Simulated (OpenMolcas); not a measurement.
# Mn³⁺ among point charges: CASSCF and CASPT2 levels and susceptibility

Aim: the splitting of the states of Mn³⁺ in the field of 6 point charges, its lowest levels with spin-orbit coupling and its magnetic susceptibility.

The numbers are computed with OpenMolcas 26.06 (state-averaged CASSCF and CASPT2, spin-orbit coupling by RASSI with atomic mean-field integrals), except any that are marked as measured or tabulated.

### 1 What is computed

- Species: Mn³⁺ (manganese, Z = 25, 22 electrons)
- Basis: ANO-RCC-VDZP [5s4p2d1f], 34 functions
- Scalar Hamiltonian: DKH2, point nucleus
- Inactive shells: 1s 2s 2p 3s 3p
- Active space: 4 electrons in 5 orbitals (3d)
- Some configurations of this space: 3d4
- Orbitals: optimised for each spin and parity, averaged over all roots

The outer shells:

3d4
```
3d [↑ ][↑ ][↑ ][↑ ][  ]
```

The ion sits among 6 point charges of -1 e arranged as a tetragonal octahedron (D4h), 1.65 Å from the ion, with the axial distance 1.897 Å.

The work runs as a chain of OpenMolcas steps in one folder; each step below is one input file. Labels, J, g values, rates, χT and fits are worked out afterwards by a script from the matrices that RASSI stores. The input lists half of the charges; inversion (Group=XYZ) makes the rest.

### 2 One- and two-electron integrals

Contents of a.inp:

```
&GATEWAY
Coord
1

Mn 0.0 0.0 0.0
Basis=ANO-RCC-VDZP
Group=XYZ
NoMove
AngMom=0.0 0.0 0.0
AMFI
XField
3 Angstrom 0
1.650000 0.000000 0.000000 -1.000000
0.000000 1.650000 0.000000 -1.000000
0.000000 0.000000 1.897500 -1.000000
&SEWARD
```

Run with:

```
$ OMP_NUM_THREADS=1 MOLCAS_MEM=1689 MOLCAS_PROJECT=a pymolcas a.inp > a.log
```

The log of the run:

```text
Basis set label: MN.ANO-RCC...5S4P2D1F.

      Electronic valence basis set:
      ------------------
      Associated Effective Charge  25.000000 au
      Associated Actual Charge     25.000000 au
      Nuclear Model: Point charge

      Shell  nPrim  nBasis  Cartesian Spherical Contaminant
         s      21       5        X
         p      15       4        X
         d      10       2                 X
         f       6       1                 X
                  Relativistic Douglas-Kroll-Hess integrals:
                    - DKH order of Hamiltonian: 2
                    - DKH order of Properties : 0
                  Atomic mean-field integrals
```

### 3 CASSCF: quintets of even parity, 5 roots

Contents of a.inp:

```
&RASSCF
FileOrb=start.orb
Symmetry=1
Spin=5
nActEl=4 0 0
Inactive=3 6
Ras2=5 0
CIRoot=5 5 1
SDav=5
CIMx=300
Iter=120 100
PrWF=0.3
OrbListing=Nothing
MaxOrb=0
>>> COPY $Project.JobIph JOB001
```

start.orb holds the contracted functions of the basis, ordered by shell, or the orbitals of the step before.

The log of the run, cut to the lines that bear on the results:

```text
[...]
      Number of active orbitals                  5
[...]
      Spin quantum number                      2.0
[...]
      Active orbitals                            5   0
[...]
      Number of CSFs                             5
      Number of root(s) required                 5
[...]
      Convergence after  8 iterations
[...]
      Natural orbitals and occupation numbers for root  1
      sym 1:   1.000000   1.000000  -0.000000   1.000000   1.000000
      Natural orbitals and occupation numbers for root  2
      sym 1:  -0.000000   1.000000   1.000000   1.000000   1.000000
      Natural orbitals and occupation numbers for root  3
      sym 1:  -0.000000   1.000000   1.000000   1.000000   1.000000
::    RASSCF root number  1 Total energy:  -1160.94795189
::    RASSCF root number  2 Total energy:  -1160.92976968
::    RASSCF root number  3 Total energy:  -1160.92826507
::    RASSCF root number  4 Total energy:  -1160.91903449
::    RASSCF root number  5 Total energy:  -1160.91903449
```

### 4 Reference wave functions, triplets of even parity, 45 roots

Contents of a.inp:

```
&RASSCF
FileOrb=start.orb
Symmetry=1
Spin=3
nActEl=4 0 0
Inactive=3 6
Ras2=5 0
CIRoot=45 45 1
SDav=45
CIMx=300
Iter=120 100
PrWF=0.3
OrbListing=Nothing
MaxOrb=0
>>> COPY $Project.JobIph JOB002
```

The log of the run, cut to the lines that bear on the results:

```text
[...]
      Number of active orbitals                  5
[...]
      Spin quantum number                      1.0
[...]
      Active orbitals                            5   0
[...]
      Number of CSFs                            45
      Number of root(s) required                45
[...]
      Convergence after  7 iterations
[...]
      Natural orbitals and occupation numbers for root  1
      sym 1:   0.224738   0.982221   0.088994   1.009216   1.694830
      Natural orbitals and occupation numbers for root  2
      sym 1:   0.088994   1.694830   0.224738   1.009216   0.982221
      Natural orbitals and occupation numbers for root  3
      sym 1:   1.430490   0.993958   0.047760   0.533833   0.993958
::    RASSCF root number  1 Total energy:  -1160.84293397
::    RASSCF root number  2 Total energy:  -1160.84293397
::    RASSCF root number  3 Total energy:  -1160.83990474
[...]
::    RASSCF root number 27 Total energy:  -1160.78923045
::    RASSCF root number 28 Total energy:  -1160.78177862
::    RASSCF root number 29 Total energy:  -1160.77991946
::    RASSCF root number 30 Total energy:  -1160.77991946
```

### 5 Reference wave functions, singlets of even parity, 50 roots

Contents of a.inp:

```
&RASSCF
FileOrb=start.orb
Symmetry=1
Spin=1
nActEl=4 0 0
Inactive=3 6
Ras2=5 0
CIRoot=50 50 1
SDav=50
CIMx=300
Iter=120 100
PrWF=0.3
OrbListing=Nothing
MaxOrb=0
>>> COPY $Project.JobIph JOB003
```

The log of the run, cut to the lines that bear on the results:

```text
[...]
      Number of active orbitals                  5
[...]
      Spin quantum number                      0.0
[...]
      Active orbitals                            5   0
[...]
      Number of CSFs                            50
      Number of root(s) required                50
[...]
      Convergence after  7 iterations
[...]
      Natural orbitals and occupation numbers for root  1
      sym 1:   0.293732   1.629396   0.087291   1.036117   0.953464
      Natural orbitals and occupation numbers for root  2
      sym 1:   1.036117   0.953464   0.087291   0.293732   1.629396
      Natural orbitals and occupation numbers for root  3
      sym 1:   0.377236   1.329142   0.161568   0.802912   1.329142
::    RASSCF root number  1 Total energy:  -1160.79135947
::    RASSCF root number  2 Total energy:  -1160.79135947
::    RASSCF root number  3 Total energy:  -1160.79125940
[...]
::    RASSCF root number 27 Total energy:  -1160.71499163
::    RASSCF root number 28 Total energy:  -1160.71271647
::    RASSCF root number 29 Total energy:  -1160.69578907
::    RASSCF root number 30 Total energy:  -1160.69477557
```

### 6 RASSI: spin-orbit coupling between the states

Contents of a.inp:

```
&RASSI
NrOfJobIphs=3 5 45 50
1 2 3 4 5
1 2 3 4 5 6 7 8 9 10 11 12 13 14 15 16 17 18 19 20 21 22 23 24 25 26 27
28 29 30 31 32 33 34 35 36 37 38 39 40 41 42 43 44 45
1 2 3 4 5 6 7 8 9 10 11 12 13 14 15 16 17 18 19 20 21 22 23 24 25 26 27
28 29 30 31 32 33 34 35 36 37 38 39 40 41 42 43 44 45 46 47 48 49 50
IphNames
JOB001
JOB002
JOB003
EJob
SpinOrbit
DIPRint=1.0
SOCoupling=1000.0
Subsets=2
Property=9
'ANGMOM' 1 'ANGMOM' 2 'ANGMOM' 3 'MLTPL  1' 1 'MLTPL  1' 2 'MLTPL  1' 3
'AMFI' 1 'AMFI' 2 'AMFI' 3
SOProperty=3
'ANGMOM' 1 'ANGMOM' 2 'ANGMOM' 3
```

Run with:

```
$ OMP_NUM_THREADS=1 MOLCAS_MEM=1689 MOLCAS_PROJECT=a pymolcas a.inp > a.log
```

The log of the run, cut to the lines that bear on the results:

```text
SPIN-FREE ENERGIES:
  (Shifted by EMIN (a.u.) =      -1160.9479518923)
 SF State       Relative EMIN(au)   Rel lowest level(eV)    D:o, cm**(-1)      L_eff
     1             0.0000000000        0.0000000000              0.0000         2.0
     2             0.0181822080        0.4947630842           3990.5334         2.0
     3             0.0196868191        0.5357056388           4320.7574         2.0
     4             0.0289174055        0.7868826911           6346.6369         2.0
     5             0.0289174055        0.7868826911           6346.6369         2.0
     6             0.1050179188        2.8576831524          23048.7690         4.5
     7             0.1050179188        2.8576831524          23048.7690         4.5
     8             0.1080471502        2.9401127365          23713.6085         4.7
     9             0.1114415845        3.0324800008          24458.6007         4.9
    10             0.1183712672        3.2210462730          25979.4902         4.9
[...]
Eigenvalues of complex Hamiltonian:
   -----------------------------------
  (Shifted by EMIN (a.u.) =      -1160.9479518923)
 SO State       Relative EMIN(au)   Rel lowest level(eV)    D:o, cm**(-1)     J-value
     1            -0.0002738602        0.0000000000              0.0000         1.5
     2            -0.0002734271        0.0000117848              0.0951         1.5
     3            -0.0001458392        0.0034836284             28.0974         2.1
     4            -0.0001458392        0.0034836284             28.0974         2.1
     5            -0.0001028344        0.0046538490             37.5358         2.3
     6             0.0177439398        0.4902893149           3954.4500         2.5
     7             0.0178096655        0.4920778022           3968.8751         2.4
     8             0.0178096655        0.4920778022           3968.8751         2.4
     9             0.0180052595        0.4974001855           4011.8031         2.2
    10             0.0180147022        0.4976571342           4013.8755         2.2
    11             0.0195147943        0.5384767200           4343.1076         2.2
[...]
```

Time for these steps: 20 s (1 thread, shared host).

States without spin-orbit coupling:

```
state  degeneracy  E (cm-1)  free-ion L (%)
  5B1           1         0         D (100)
  5A1           1      3991         D (100)
  5B2           1      4321         D (100)
   5E           2      6347         D (100)
   3E           2     23049          H (70)
  3A2           1     23714          H (81)
  3B1           1     24459          H (89)
  3A1           1     25979          H (91)
  3A2           1     26657          P (52)
   3E           2     26741          H (69)
   3E           2     27199          H (47)
  3B2           1     27516          H (83)
  3B1           1     29070          F (94)
  3A2           1     29257          H (57)
   3E           2     29989          H (54)
  3B2           1     30173          F (68)
  3A1           1     31231          G (90)
   3E           2     31620          F (65)
  3B1           1     32839          G (84)
   3E           2     32849          G (77)
  3A1           1     33491         G (100)
  3A2           1     33773          P (37)
   1E           2     34368          I (73)
  1A1           1     34390          I (91)
```

With spin-orbit coupling:

```csv
E (cm-1),Degeneracy,Label,2S+1,g
0.0,1,A1,5,
0.1,1,A2,5,
28.1,2,E,5,0.00 0.00 3.64
37.5,1,B1,5,
3954,1,A1,5,
3969,2,E,5,0.00 0.00 3.97
4012,1,B2,5,
4014,1,B1,5,
4343,1,B2,5,
4354,2,E,5,0.00 0.00 4.33
4386,1,A2,5,
4388,1,A1,5,
6223,2,E,5,0.00 0.00 5.93
6309,1,A2,5,
6370,1,A1,5,
6439,2,E,5,0.00 0.00 2.04
6512,1,B1,5,
6527,1,B2,5,
6589,2,E,5,0.00 0.00 9.97
22984,1,A1,3,
23031,1,A2,3,
23066,2,E,3,0.00 0.00 2.69
23098,1,B2,3,
23119,1,B1,3,
```

The table of states holds 24 of 76 computed; the rest, higher up, is left out. Principal g values are given for doublets only; a zero marks a field direction without first-order Zeeman splitting.

Powder χT (cm³ K/mol): 1.76 at 2 K, 1.90 at 5 K, 2.13 at 10 K, 2.43 at 20 K, 2.68 at 50 K, 2.75 at 100 K, 2.78 at 150 K, 2.80 at 200 K, 2.81 at 250 K, 2.82 at 300 K.

(Part 1 of 2 ends here.)

Of two timed runs behind this, the shorter took 5.4 s of wall time and the longer 20 s, on one thread (processor not recorded).
